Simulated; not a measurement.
# Zr in [Kr] 4d2 5s2: an all-electron calculation

What are the levels of neutral zirconium, how large are its shells, and how does its energy divide?

The numbers are computed with a radial shooting solver on a logarithmic mesh, Libxc functionals (non-relativistic Kohn-Sham, r2SCAN, spin-polarised, spherical densities, point nucleus; open shells are filled with parallel spins first), except any that are marked as measured or tabulated.

### Step 1. The atom as given

- element: zirconium (Z = 40)
- charge: 0
- electrons: 40
- configuration: [Kr] 4d2 5s2

Outer shells as boxes (Hund's rule):

Zr
```
[Kr] core
4d [↑ ][↑ ][  ][  ][  ]
5s [↑↓]
```

### Step 2. The calculation

Settings of this run:

```text
Z 40
configuration [Kr] 4d2 5s2 5p0 6s0
relativity non-relativistic
functional r2scan,r2scan
spin polarised
nucleus point
```

What does the calculation give?

**Answer**, as computed:

| quantity | value |
| --- | --- |
| total energy | -3540.88661 hartree |
| exchange-correlation share of it | 3.18 % |
| −T/E | 0.9995 |
| highest occupied level | 5s down, -3.985 eV |
| most extended occupied level | 5s down, <r> = 4.06 bohr |
| radius at density 0.001 e/bohr³ | 5.15 bohr |
| maxima of the radial density | 4 |
| ionisation energy, NIST | 6.634 (exp.) eV |

What this shows: 5 principal shells are occupied and 4 maxima appear in the radial density; where shells overlap, one shows as a shoulder or not at all. −T/E = 0.9995, near the virial value of 1. Minus the highest eigenvalue, 3.985 eV, is 60 % of the tabulated ionisation energy (6.634 eV); the potential of a semilocal functional falls off too fast, so its top eigenvalue is too shallow. Relativity is left out here, which matters for elements this heavy. Open shells are spherical and high-spin; term and fine-structure splittings are not resolved.

**Sources of the measured values.**

From NIST: ionisation energy of Zr 6.63413 eV.

The run behind this took 0.18 s of wall time on one thread (processor not recorded).
